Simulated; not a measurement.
**VBr3 (R-3): from the first guess to the electronic structure**

Aim: bring VBr3 (R-3) to zero pressure, then compute its bands, density of states and charges.

Computed with an electronic-structure code (DFT PBE, scalar-relativistic, plane waves, PAW, unless a step's input says otherwise).

The runs add the D3(BJ) dispersion term to the functional named. Spin polarisation is switched off on purpose; where the compound carries moments, volume, stiffness and gap are then not the real material's.

**Experimental background.**

From “Unique magnetic structure of the vdW antiferromagnet VBr3”, 2024, arxiv:2407.16253, for a bulk crystal of VBr3 at 300 K: lattice constant a 6.3824 ± 0.0005 Å; lattice constant c 18.4384 ± 0.0005 Å.

How close the calculation comes is told below.

## Step 1: The structure to begin with

It takes space group R-3 (No. 148, trigonal). Conventional cell: a = 6.371 Å, b = 6.371 Å, c = 18.376 Å, α = 90.00°, β = 90.00°, γ = 120.00°. V (site symmetry 3) is surrounded by 6 Br at 2.56 Å. Br (site symmetry 1) has 2 V at 2.56 Å as nearest neighbours.

Coordinates:

```cif
data_structure
_symmetry_space_group_name_H-M 'P 1'
_symmetry_Int_Tables_number 1
_cell_length_a 7.1450
_cell_length_b 7.1450
_cell_length_c 7.1450
_cell_angle_alpha 52.954
_cell_angle_beta 52.954
_cell_angle_gamma 52.954
_cell_volume 215.33
loop_
_atom_site_label
_atom_site_type_symbol
_atom_site_fract_x
_atom_site_fract_y
_atom_site_fract_z
_atom_site_occupancy
V1 V 0.16667 0.16667 0.16667 1
V2 V 0.83333 0.83333 0.83333 1
Br1 Br 0.75533 0.08867 0.42200 1
Br2 Br 0.42200 0.75533 0.08867 1
Br3 Br 0.08867 0.42200 0.75533 1
Br4 Br 0.57800 0.24467 0.91133 1
Br5 Br 0.91133 0.57800 0.24467 1
Br6 Br 0.24467 0.91133 0.57800 1
```

## Step 2: Full relaxation

input.yaml

```yaml
crystal:
  lattice:
    - [3.18555, 1.83917815, 6.12543333]
    - [-3.18555, 1.83917815, 6.12543333]
    - [0.0, -3.6783563, 6.12543333]
  atoms:
    - { symbol: V, position: [0.16666667, 0.16666667, 0.16666667] }
    - { symbol: V, position: [0.83333333, 0.83333333, 0.83333333] }
    - { symbol: Br, position: [0.75533333, 0.08866667, 0.422] }
    - { symbol: Br, position: [0.422, 0.75533333, 0.08866667] }
    - { symbol: Br, position: [0.08866667, 0.422, 0.75533333] }
    - { symbol: Br, position: [0.578, 0.24466667, 0.91133333] }
    - { symbol: Br, position: [0.91133333, 0.578, 0.24466667] }
    - { symbol: Br, position: [0.24466667, 0.91133333, 0.578] }
basis:
  ecutwfc: 420
  ecutrho_ratio: 4
kpoints:
  mp_grid: { grid: [6, 6, 6] }
hamiltonian:
  xc: pbe
  dispersion: d3bj
scf:
  occupations: { method: gaussian, width: 0.05 }
output:
  forces: true
  stress: true
  eigenvalues: true
relax:
  f_tol: 0.01
  max_steps: 60
  cell: { stress_tol: 0.04 }
```

Command:

```
> dft run input.yaml --threads 2 --pin off --max-ram 5120MiB --backend cpu --events-out ev --progress --plain --runs-dir out
```

Output (excerpt; [...] marks lines left out):

```text
Warning: RAYON_NUM_THREADS=2 ignored (pool sized by the plan → 2); use --threads N
[...]
Pseudopotentials: kind: paw
Pseudopotential: V, paw, valence charge 13, recommended cutoff 420 eV (normal), V.paw
Pseudopotential: Br, paw, valence charge 7, recommended cutoff 420 eV (normal), Br.paw
Functional definition: PBE
[...]
Crystal: 8 atoms, lattice volume = 215.326 Å³
Basis set: ecut = 420 eV, 4233 PW (Γ), exchange–correlation on 96×96×96 points (8 copies of the dense FFT grid, shifted against one another)
Bands: 42, of which v1, the nominal top of the filled ones, is band 34 counted from 1 (33 counted from 0)
Symmetry: 6 space group operations
Space group: R-3 (ITA 148), of the structure as read, at distance tolerance 6.0e-5 Å
k-points: 40 of 216
[...]
SCF iter   1: F=—  HF=-22531.721932 eV  |F-HF|=—  |Δ(HF+E_count)|=         —  Δρ=3.94e-3  dr2=1.66e-2  ethr=1.77e-3  ⟨swp⟩=9.5  Hψ=7524  notcnv=0
[...]
relax step   1: F+E_penalty+E_count = -22531.72975130 eV  Δ(F+E_penalty+E_count) = +0.000e0 eV  max|allowed force component| = 3.871e-1 eV/Å  Δτ_max = 0.0000 Å  P = -3.542 GPa  Ω = 215.326 Å³  (8 SCF iters, dr2 threshold 1.00e-7 eV, accepted)
[...]
relax step   5: F+E_penalty+E_count = -22532.05649454 eV  Δ(F+E_penalty+E_count) = -1.557e-4 eV  max|allowed force component| = 4.486e-3 eV/Å  Δτ_max = 0.0029 Å  P = -0.016 GPa  Ω = 194.702 Å³  energy of the carried Pulay correction = +2.307e-3 eV  (7 SCF iters, dr2 threshold 1.85e-8 eV, accepted)
[...]
  atom   5  Br    -0.00067569    -0.00085724     0.00246127
  atom   6  Br     0.00040455    -0.00101378    -0.00246127
  atom   7  Br     0.00067569     0.00085724    -0.00246127
  atom   8  Br    -0.00108023     0.00015654    -0.00246127
[...]
--- Stress (GPa, compression-positive) ---
       -0.002219      -0.000000      -0.000000
        0.000000      -0.002219       0.000000
       -0.000000       0.000000      -0.023480
  P = ⅓ Tr σ = -0.0093 GPa (-0.093 kbar)
--- Band table (eV; the first three rows and the last of 40) ---
[...]
--- Relaxed structure (5 steps of the walk, 5 accepted, 1 SCFs on fresh bases) ---
  F+E_penalty+E_count = -22532.05371355 eV   max|allowed force component| = 4.498e-3 eV/Å   (the final SCF, on the basis selected at the relaxed cell)
  cell:  # Å, volume = 194.7021 Å³
    - [3.0243065117900763, 1.7460841786939387, 6.145093623256439]
    - [-3.0243065117900763, 1.7460841786939387, 6.145093623256439]
    - [-1.9121838322977718e-17, -3.4921683573878775, 6.145093623256439]
  atoms:
    - { symbol: V, position: [0.16666872821238277, 0.16666872821238277, 0.16666872821238277] }
    - { symbol: V, position: [0.8333312717876172, 0.8333312717876172, 0.8333312717876172] }
    - { symbol: Br, position: [0.7533481702275341, 0.08533105594602097, 0.4196367596643654] }
    - { symbol: Br, position: [0.4196367596643654, 0.7533481702275342, 0.08533105594602103] }
    - { symbol: Br, position: [0.08533105594602092, 0.41963675966436553, 0.7533481702275341] }
    - { symbol: Br, position: [0.5803632403356345, 0.2466518297724658, 0.914668944053979] }
    - { symbol: Br, position: [0.914668944053979, 0.5803632403356344, 0.24665182977246586] }
    - { symbol: Br, position: [0.24665182977246575, 0.914668944053979, 0.5803632403356345] }
```

It took 1.8 min on 2 threads of Intel Xeon at 2.70GHz, shared host; peak memory 0.7 GiB.

How the relaxation went:

```
step  energy from step 1 (meV/atom)  largest force component (eV/Å)  pressure (GPa)  volume (Å³/atom)
   1                            0.0                           0.387           -3.54            26.916
   2                          -26.3                           0.292           -0.11            24.321
   3                          -40.2                           0.058           -0.01            24.714
   4                          -40.8                           0.017           -0.07            24.340
   5                          -40.8                           0.004           -0.02            24.338
   6                          -40.5                           0.004           -0.01            24.338
```

Step 1 is the start. Step 6 repeats the geometry before it on a plane-wave basis chosen anew for the final cell, which shifts the energy by +0.3 meV/atom.

Result: volume 24.338 Å³/atom, pressure -0.01 GPa, no gap.

## Step 3: Full relaxation once more, on the mesh of the new cell

input.yaml

```yaml
crystal:
  lattice:
    - [3.0243065118, 1.7460841787, 6.1450936233]
    - [-3.0243065118, 1.7460841787, 6.1450936233]
    - [0.0, -3.4921683574, 6.1450936233]
  atoms:
    - { symbol: V, position: [0.1666687282, 0.1666687282, 0.1666687282] }
    - { symbol: V, position: [0.8333312718, 0.8333312718, 0.8333312718] }
    - { symbol: Br, position: [0.7533481702, 0.0853310559, 0.4196367597] }
    - { symbol: Br, position: [0.4196367597, 0.7533481702, 0.0853310559] }
    - { symbol: Br, position: [0.0853310559, 0.4196367597, 0.7533481702] }
    - { symbol: Br, position: [0.5803632403, 0.2466518298, 0.9146689441] }
    - { symbol: Br, position: [0.9146689441, 0.5803632403, 0.2466518298] }
    - { symbol: Br, position: [0.2466518298, 0.9146689441, 0.5803632403] }
basis:
  ecutwfc: 420
  ecutrho_ratio: 4
kpoints:
  mp_grid: { grid: [6, 6, 6] }
hamiltonian:
  xc: pbe
  dispersion: d3bj
scf:
  occupations: { method: gaussian, width: 0.05 }
output:
  forces: true
  stress: true
  eigenvalues: true
relax:
  f_tol: 0.01
  max_steps: 30
  cell: { stress_tol: 0.04 }
```

Command:

```
> dft run input.yaml --threads 2 --pin off --max-ram 5120MiB --backend cpu --events-out ev --progress --plain --runs-dir out
```

Output (excerpt; [...] marks lines left out):

```text
Warning: RAYON_NUM_THREADS=2 ignored (pool sized by the plan → 2); use --threads N
[...]
[... 4 set-up lines as earlier in the session ...]
[...]
Crystal: 8 atoms, lattice volume = 194.702 Å³
Basis set: ecut = 420 eV, 3825 PW (Γ), exchange–correlation on 96×96×96 points (8 copies of the dense FFT grid, shifted against one another)
Bands: 42, of which v1, the nominal top of the filled ones, is band 34 counted from 1 (33 counted from 0)
[... 1 set-up line as earlier in the session ...]
Space group: R-3 (ITA 148), of the structure as read, at distance tolerance 5.8e-5 Å
k-points: 40 of 216
[...]
SCF iter   1: F=—  HF=-22532.050249 eV  |F-HF|=—  |Δ(HF+E_count)|=         —  Δρ=4.81e-3  dr2=2.04e-2  ethr=1.77e-3  ⟨swp⟩=10.4  Hψ=8177  notcnv=0
[...]
--- Relaxed structure (1 steps of the walk, 1 accepted, 1 SCFs on fresh bases) ---
  F+E_penalty+E_count = -22532.05371355 eV   max|allowed force component| = 4.498e-3 eV/Å   (the final SCF, on the basis selected at the relaxed cell)
  cell:  # Å, volume = 194.7021 Å³
    - [3.024306511800287, 1.7460841786998342, 6.1450936233]
    - [-3.024306511800287, 1.7460841786998342, 6.1450936233]
    - [0.0, -3.4921683573996685, 6.1450936233]
  atoms:
    - { symbol: V, position: [0.1666687282, 0.1666687282, 0.1666687282] }
    - { symbol: V, position: [0.8333312718, 0.8333312718, 0.8333312718] }
    - { symbol: Br, position: [0.7533481702, 0.08533105589999995, 0.4196367597] }
    - { symbol: Br, position: [0.41963675970000003, 0.7533481702, 0.08533105589999995] }
    - { symbol: Br, position: [0.08533105590000001, 0.41963675970000003, 0.7533481702] }
    - { symbol: Br, position: [0.5803632403, 0.2466518298, 0.9146689441] }
    - { symbol: Br, position: [0.9146689441, 0.5803632403, 0.2466518298] }
    - { symbol: Br, position: [0.2466518298, 0.9146689441, 0.5803632403] }
```

It took 32 s on 2 threads of Intel Xeon at 2.70GHz, shared host; peak memory 0.66 GiB.

Step by step:

```
step  energy from step 1 (meV/atom)  largest force component (eV/Å)  pressure (GPa)  volume (Å³/atom)
   1                            0.0                           0.005           -0.01            24.338
   2                            0.0                           0.004           -0.01            24.338
```

Step 1 is the start. Step 2 repeats the geometry before it on a plane-wave basis chosen anew for the final cell, which leaves the energy as it was.

Read off: volume 24.338 Å³/atom, pressure -0.01 GPa, metallic.

## Step 4: The cell, before and after

How the cell compares, before and after:

| cell as typed | before | after | change |
| --- | --- | --- | --- |
| a (Å) | 7.145 | 7.068 | -1.1 % |
| b (Å) | 7.145 | 7.068 | -1.1 % |
| c (Å) | 7.145 | 7.068 | -1.1 % |
| α (°) | 52.95 | 50.67 | -2.29° |
| β (°) | 52.95 | 50.67 | -2.29° |
| γ (°) | 52.95 | 50.67 | -2.29° |
| volume (Å³/atom) | 26.916 | 24.338 | -9.6 % |
| shortest distance (Å) | 2.562 | 2.502 | -2.4 % |
| space group | R-3 | R-3 | same |

[end of part 1 of 2]
